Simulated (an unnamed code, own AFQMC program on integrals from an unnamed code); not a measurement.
# ZrB (quartet): AFQMC on the coupled-cluster ladder at distance Zr1–B2 = 2.460 Å, def2-SVP, part 2 of 2

unnamed code, Gaussian basis, and an in-house AFQMC program on its integrals; all values are calculated; def2-SVP, frozen cores. The steps go on from the part before.

**12. Free-projection AFQMC, CISD trial on UHF**

It reads the integrals that the CCSD(T) run on this determinant wrote.

Started as:

```sh
> afqmc ham --method free --trial cisd --walkers 60 --time-step 0.03 --max-blocks 80 --target-error 0.00032 --factor-cut 1e-05 --seed 520 --times 0,0.3,0.6,1.2,1.8,2.4,3.6,4.8,6 --taylor-order 8
```

Log:

```text
orbitals 40  electrons 5 2  factors 320 of 474
reference energy -70.95012362 Eh
CCSD correlation -0.14322748 Eh in 21 cycles, weight of the determinant in the CISD state 0.7118
repeat  energy at the last time / Eh  error
    10  -71.106926  0.002120
    20  -71.109155  0.001879
    30  -71.108316  0.001462
    40  -71.109167  0.001334
    50  -71.106938  0.001281
    60  -71.107447  0.001325
    70  -71.107349  0.001226
    80  -71.107664  0.001143
time / (1/Eh)  energy / Eh  error  mean overlap
  0.00  -71.093666  0.000220  1.4074
  0.30  -71.097755  0.000266  1.4118
  0.60  -71.100048  0.000283  1.4173
  1.20  -71.103223  0.000385  1.4109
  1.80  -71.104406  0.000468  1.4275
  2.40  -71.105673  0.000501  1.4371
  3.60  -71.108143  0.000747  1.4109
  4.80  -71.107626  0.000965  1.4009
  6.00  -71.107664  0.001143  1.4164
energy -71.107664 +/- 0.001143 Eh
```

Energy -1934.9381 ± 0.0311 eV. The run doesn't count as converged. Caveats: remainder of the start not in the error; start is not spin pure; error above the target.

**13. CCSD(T) on ROHF**

Input file in.yaml:

```yaml
crystal:
  periodic: [false, false, false]
  atoms:
    - {symbol: Zr, position_ang: [0.000000, 0.000000, 0.000000]}
    - {symbol: B, position_ang: [0.000000, 0.000000, 2.460000]}
basis:
  gaussian: {orbitals: def2-SVP}
magnetization: {spin_polarized: false, initial_magnetization: 3}
correlation: {method: ccsd_t, electrons: outside_noble_gas, hamiltonian_folder: ham}
```

Started as:

```sh
> dft run in.yaml --threads 1 --pin off --events-out ev --progress --plain --max-ram 1382MiB
```

Log (excerpt; [...] marks lines left out):

```text
Functional definition: HF
  name "HF"
  cite "Fock, Z. Phys. 61, 126 (1930) doi:10.1007/BF01340294"
  parent pbe
[...]
474 factors; integrals over basis functions are off by at most 1.2e-3 eV
[...]
mean field -1930.49404595 eV, -70.9443476529 hartree, gradient 1.9e-6 eV, S^2 3.750000; 42 other end points of the search recorded, 0 dependent functions left out
[...]
determinant -1930.49404595 eV, -70.9443476529 hartree, with singles and doubles -1934.42560811 eV, -71.0888298973 hartree
determinant -1930.45058989 eV, -70.9427506720 hartree, with singles and doubles -1933.98604823 eV, -71.0726763697 hartree
determinant -1930.44748130 eV, -70.9426364335 hartree, with singles and doubles -1933.98771468 eV, -71.0727376105 hartree
determinant -1930.33797623 eV, -70.9386121964 hartree, with singles and doubles -1934.51286507 eV, -71.0920365313 hartree
[...]
determinant -1930.44748130 eV, -70.9426364335 hartree, with singles and doubles -1934.13354277 eV, -71.0780966942 hartree
determinant -1929.99518050 eV, -70.9260146857 hartree, with singles and doubles -1934.22692037 eV, -71.0815282576 hartree
determinant -1929.99518050 eV, -70.9260146857 hartree, with singles and doubles -1934.42238930 eV, -71.0887116082 hartree
[...]
unrestricted determinant -1931.32551527 eV, -70.9749035868 hartree, S^2 4.7120
5 core orbitals not correlated: weight in the atoms' cores, before any rotation towards them, 0.999 or more for the frozen orbitals, at most 0.001 for the correlated occupied ones
reference -1930.33797623 eV, -70.9386121964 hartree; 5, 2 occupied and 35, 38 virtual orbitals, 474 factors
second order -3.00613613 eV of doubles, -0.05727443 eV of singles
cycle   1  -4.19678809 eV  change    2.3e-6 eV  update   3.0e-6
perturbative correction -0.30146250 eV, -0.0110785427 hartree
Total energy: -1934.83622683 eV, -71.1039198568 hartree
```

Run time: 33 s. Hardware: 1 thread of Arm Neoverse V2, shared host.

From the report: correlation -4.4983 eV; T1 0.111; largest double amplitude 0.11.

This run also writes the integrals to the folder ham.

**14. CCSDT(Q) on ROHF**

Changes to in.yaml since step 13:

```diff
@@ -8,2 +8,2 @@
 magnetization: {spin_polarized: false, initial_magnetization: 3}
-correlation: {method: ccsd_t, electrons: outside_noble_gas, hamiltonian_folder: ham}
+correlation: {method: ccsdt_q, electrons: outside_noble_gas}
```

Same command.

Log (excerpt; [...] marks lines left out):

```text
Functional definition: HF
  name "HF"
  cite "Fock, Z. Phys. 61, 126 (1930) doi:10.1007/BF01340294"
  parent pbe
[...]
805 factors; integrals over basis functions are off by at most 1.6e-7 eV
[...]
mean field -1930.49405599 eV, -70.9443480217 hartree, gradient 1.9e-6 eV, S^2 3.750000; 43 other end points of the search recorded, 0 dependent functions left out
[...]
determinant -1930.49405599 eV, -70.9443480217 hartree, with singles and doubles -1934.42562522 eV, -71.0888305262 hartree
determinant -1930.45060115 eV, -70.9427510858 hartree, with singles and doubles -1933.98607289 eV, -71.0726772760 hartree
determinant -1930.44749256 eV, -70.9426368472 hartree, with singles and doubles -1933.98774080 eV, -71.0727385705 hartree
determinant -1930.33798911 eV, -70.9386126697 hartree, with singles and doubles -1934.51288433 eV, -71.0920372394 hartree
[...]
determinant -1930.44749256 eV, -70.9426368472 hartree, with singles and doubles -1934.13356660 eV, -71.0780975698 hartree
determinant -1929.99519545 eV, -70.9260152352 hartree, with singles and doubles -1934.22694007 eV, -71.0815289814 hartree
determinant -1929.99519545 eV, -70.9260152352 hartree, with singles and doubles -1934.42240607 eV, -71.0887122244 hartree
[...]
unrestricted determinant -1931.32552850 eV, -70.9749040731 hartree, S^2 4.7120
5 core orbitals not correlated: weight in the atoms' cores, before any rotation towards them, 0.999 or more for the frozen orbitals, at most 0.001 for the correlated occupied ones
reference -1930.33798911 eV, -70.9386126697 hartree; 5, 2 occupied and 35, 38 virtual orbitals, 805 factors
second order -3.00614807 eV of doubles, -0.05727508 eV of singles
cycle   1  -3.57315343 eV  change   -5.1e-1 eV  update   1.4e-1
[...]
cycle  35  -4.59093824 eV  change    5.1e-7 eV  update   7.3e-7
perturbative correction -0.05417027 eV, -0.0019907209 hartree
Total energy: -1934.98309762 eV, -71.1093172589 hartree
```

Run time: 63 s. Hardware: 1 thread of Arm Neoverse V2, shared host; peak memory 0.25 GiB.

From the report: correlation -4.6451 eV; T1 0.119; largest double amplitude 0.15.

**15. Phaseless AFQMC, CISD trial on ROHF**

It reads the integrals that the CCSD(T) run on this determinant wrote.

Started as:

```sh
> afqmc ham --method phaseless --trial cisd --walkers 60 --populations 1 --least-time 40 --time-step 0.005 --steps-per-block 50 --equilibration-blocks 40 --max-blocks 300 --target-error 0.00032 --factor-cut 1e-05 --start spin_pure --seed 2803 --release-times 0.24,0.6,1.2,2,3,4.2 --release-step 0.04 --release-every 4 --taylor-order 6
```

Log:

```text
orbitals 40  electrons 5 2  factors 320 of 474
reference energy -70.93861220 Eh
CCSD correlation -0.15422893 Eh in 21 cycles, weight of the determinant in the CISD state 0.6903
energy of the start -71.092837 Eh
 block  time / (1/Eh)  mean weight  energy / Eh
     1     0.250  0.9998  -71.091895
     2     0.500  1.0012  -71.091614
     3     0.750  0.9993  -71.091588
     4     1.000  0.9992  -71.092441
     5     1.250  1.0012  -71.093705
     6     1.500  0.9997  -71.094650
     7     1.750  1.0014  -71.097004
     8     2.000  0.9996  -71.098651
     9     2.250  1.0002  -71.097402
    10     2.500  1.0000  -71.096405
    17     4.250  1.0002  -71.095978
    25     6.250  1.0000  -71.103739
    33     8.250  0.9994  -71.095041
    41    10.250  1.0004  -71.093792
    49    12.250  1.0006  -71.100664
    57    14.250  1.0005  -71.098216
    65    16.250  1.0004  -71.095302
    73    18.250  0.9994  -71.092404
    81    20.250  1.0016  -71.107645
    89    22.250  1.0001  -71.099043
    97    24.250  1.0003  -71.113070
   105    26.250  1.0001  -71.095031
   113    28.250  0.9991  -71.092905
   121    30.250  1.0003  -71.099690
   129    32.250  1.0008  -71.096717
   137    34.250  1.0004  -71.102339
   145    36.250  1.0012  -71.104532
   153    38.250  0.9997  -71.102086
   161    40.250  1.0015  -71.092301
   169    42.250  0.9979  -71.094074
   177    44.250  0.9987  -71.087011
   185    46.250  0.9996  -71.089320
   193    48.250  0.9996  -71.105437
   201    50.250  1.0008  -71.094705
   209    52.250  0.9998  -71.099098
   217    54.250  1.0002  -71.101328
   225    56.250  1.0005  -71.101441
   233    58.250  0.9992  -71.096154
   241    60.250  1.0014  -71.109624
   249    62.250  1.0004  -71.085718
   257    64.250  0.9997  -71.083559
   265    66.250  1.0014  -71.104442
   273    68.250  0.9982  -71.103993
   281    70.250  1.0018  -71.099003
   289    72.250  0.9987  -71.093047
   297    74.250  0.9815  -71.101266
   305    76.250  1.0012  -71.098865
   313    78.250  1.0001  -71.093760
   321    80.250  1.0015  -71.108567
   329    82.250  1.0010  -71.124698
   337    84.250  0.9994  -71.095343
blocks merged  error / Eh  count
     1  0.000418  300
     2  0.000542  150
     4  0.000653  75
     8  0.000830  37
    16  0.000871  18
    32  0.000984  9
released: time / (1/Eh)  energy / Eh  error  mean overlap
  0.24  -71.101894  0.000882  1.0023
  0.60  -71.103232  0.001004  1.0072
  1.20  -71.104527  0.001571  0.9898
  2.00  -71.106142  0.001422  1.0183
  3.00  -71.108436  0.001717  0.9910
  4.20  -71.105578  0.003130  1.0086
energy -71.099516 +/- 0.000871 Eh
```

Hardware: 1 thread of Arm Neoverse V2, shared host.

Energy -1934.7164 ± 0.0237 eV. Caveats: constraint bias not in the error; error above the target.

**16. Phaseless AFQMC, single-determinant trial on ROHF**

It reads the integrals that the CCSD(T) run on this determinant wrote.

Started as:

```sh
> afqmc ham --method phaseless --trial hf --walkers 120 --populations 1 --least-time 40 --time-step 0.005 --steps-per-block 20 --equilibration-blocks 160 --max-blocks 600 --target-error 0.0009600000000000001 --factor-cut 1e-05 --start spin_pure --seed 8906 --taylor-order 6
```

Log:

```text
orbitals 40  electrons 5 2  factors 320 of 474
reference energy -70.93861220 Eh
CCSD correlation -0.15422893 Eh in 21 cycles, weight of the determinant in the CISD state 0.6903
energy of the start -70.938627 Eh
 block  time / (1/Eh)  mean weight  energy / Eh
     1     0.100  1.0013  -70.953156
     2     0.200  1.0006  -70.965823
     3     0.300  1.0004  -70.976408
     4     0.400  1.0005  -70.984735
     5     0.500  1.0010  -70.993616
     6     0.600  1.0001  -70.999903
     7     0.700  1.0002  -71.005836
     8     0.800  0.9995  -71.014387
     9     0.900  1.0001  -71.023897
    10     1.000  1.0003  -71.032802
    20     2.000  0.9996  -71.084798
    39     3.900  0.9993  -71.086412
    58     5.800  0.9998  -71.096421
    77     7.700  0.9998  -71.086830
    96     9.600  1.0009  -71.103723
   115    11.500  1.0014  -71.091873
   134    13.400  0.9996  -71.074549
   153    15.300  0.9995  -71.073501
   172    17.200  0.9996  -71.081786
   191    19.100  1.0003  -71.061240
   210    21.000  1.0012  -71.066666
   229    22.900  1.0004  -71.065419
   248    24.800  0.9983  -71.045762
   267    26.700  1.0006  -71.069759
   286    28.600  1.0016  -71.062740
   305    30.500  1.0005  -71.100607
   324    32.400  0.9998  -71.086787
   343    34.300  0.9999  -71.112284
   362    36.200  1.0007  -71.145281
   381    38.100  1.0003  -71.117423
   400    40.000  0.9980  -71.080035
   419    41.900  1.0003  -71.070883
   438    43.800  0.9989  -71.076534
   457    45.700  1.0002  -71.064385
   476    47.600  1.0006  -71.077944
   495    49.500  1.0007  -71.077989
   514    51.400  1.0019  -71.116024
   533    53.300  1.0000  -71.095199
   552    55.200  1.0012  -71.101629
   571    57.100  1.0021  -71.067873
   590    59.000  1.0032  -71.068502
   609    60.900  1.0000  -71.107464
   628    62.800  1.0007  -71.072269
   647    64.700  1.0016  -71.078242
   666    66.600  1.0000  -71.065945
   685    68.500  1.0004  -71.090383
   704    70.400  1.0017  -71.061110
   723    72.300  0.9954  -71.102496
   742    74.200  0.9993  -71.066321
blocks merged  error / Eh  count
     1  0.000630  600
     2  0.000843  300
     4  0.001126  150
     8  0.001415  75
    16  0.001883  37
    32  0.002332  18
    64  0.002775  9
energy -71.083922 +/- 0.002332 Eh
```

Energy -1934.2920 ± 0.0634 eV. Caveats: constraint bias not in the error; error above the target.

**17. Free-projection AFQMC, CISD trial on ROHF**

It reads the integrals that the CCSD(T) run on this determinant wrote.

Started as:

```sh
> afqmc ham --method free --trial cisd --walkers 60 --time-step 0.03 --max-blocks 80 --target-error 0.00032 --factor-cut 1e-05 --seed 520 --times 0,0.3,0.6,1.2,1.8,2.4,3.6,4.8,6 --taylor-order 8
```

Log:

```text
orbitals 40  electrons 5 2  factors 320 of 474
reference energy -70.93861220 Eh
CCSD correlation -0.15422893 Eh in 21 cycles, weight of the determinant in the CISD state 0.6903
repeat  energy at the last time / Eh  error
    10  -71.108523  0.002460
    20  -71.109979  0.001928
    30  -71.109767  0.001765
    40  -71.109952  0.001600
    50  -71.107700  0.001369
    60  -71.108188  0.001370
    70  -71.108272  0.001202
    80  -71.108307  0.001160
time / (1/Eh)  energy / Eh  error  mean overlap
  0.00  -71.093130  0.000229  1.4514
  0.30  -71.097469  0.000295  1.4558
  0.60  -71.099600  0.000342  1.4661
  1.20  -71.102650  0.000423  1.4677
  1.80  -71.104331  0.000481  1.4737
  2.40  -71.105960  0.000471  1.4742
  3.60  -71.108052  0.000715  1.4600
  4.80  -71.108217  0.000918  1.4482
  6.00  -71.108307  0.001160  1.4827
energy -71.108307 +/- 0.001160 Eh
```

Hardware: 1 thread of Arm Neoverse V2, shared host.

Energy -1934.9556 ± 0.0316 eV. The run doesn't count as converged. Caveats: remainder of the start not in the error; error above the target.

**18. AFQMC on the ladder**

On the UHF determinant, counted from CCSDT(Q) (a yardstick, not exact):

```
                                                             level  energy (eV)  from CCSDT(Q) (kcal/mol)  statistical error (kcal/mol)
                                                                HF   -1930.6512                   +100.23                                       
                                                               MP2   -1933.4314                    +36.12                                       
                                                              CCSD   -1934.5486                    +10.36                                       
                                                           CCSD(T)   -1934.8385                     +3.67                                       
                                                          CCSDT(Q)   -1934.9977                      0.00                                       
               Phaseless AFQMC, CISD trial, step 0.005, 60 walkers   -1934.8067                     +4.40                          0.52
Phaseless AFQMC, single-determinant trial, step 0.005, 120 walkers   -1934.4220                    +13.28                          1.25
```

On the ROHF determinant, counted from CCSDT(Q) (a yardstick, not exact):

| level | energy (eV) | from CCSDT(Q) (kcal/mol) | statistical error (kcal/mol) |
| --- | --- | --- | --- |
| HF | -1930.3380 | +107.12 |  |
| MP2 | -1933.4014 | +36.48 |  |
| CCSD | -1934.5348 | +10.34 |  |
| CCSD(T) | -1934.8362 | +3.39 |  |
| CCSDT(Q) | -1934.9831 | 0.00 |  |
| Phaseless AFQMC, CISD trial, step 0.005, 60 walkers | -1934.7164 | +6.15 | 0.55 |
| Phaseless AFQMC, single-determinant trial, step 0.005, 120 walkers | -1934.2920 | +15.94 | 1.46 |

The functionals' totals stand on their own zeros and serve differences with other points: PBE -1947.715 eV; r2SCAN -1948.581 eV; PBE0 -1946.956 eV; B3LYP -1948.852 eV; wB97M-V -1945.446 eV; B2PLYP -1942.727 eV.

**19. Outcome**

This closing draws on all 2 parts.

| quantity | value |
| --- | --- |
| CCSD(T) on UHF from CCSDT(Q) | +3.67 kcal/mol |
| Phaseless AFQMC, CISD trial on UHF from CCSDT(Q) | +4.40 ± 0.52 kcal/mol |
| Phaseless AFQMC, single-determinant trial on UHF from CCSDT(Q) | +13.28 ± 1.25 kcal/mol |
| CCSD(T) on ROHF from CCSDT(Q) | +3.39 kcal/mol |
| Phaseless AFQMC, CISD trial on ROHF from CCSDT(Q) | +6.15 ± 0.55 kcal/mol |
| Phaseless AFQMC, single-determinant trial on ROHF from CCSDT(Q) | +15.94 ± 1.46 kcal/mol |

In words: On UHF the phaseless walk with the CISD trial lies +4.40 kcal/mol from CCSDT(Q), 9 times its error bar. A single-determinant trial moves the result by +8.87 kcal/mol. On ROHF the phaseless walk with the CISD trial lies +6.15 kcal/mol from CCSDT(Q), 11 times its error bar. A single-determinant trial moves the result by +9.79 kcal/mol. Error bars are statistical and leave out the constraint, the time step and what remains of the start. Zr carries a core potential, and spin-orbit coupling is left out.
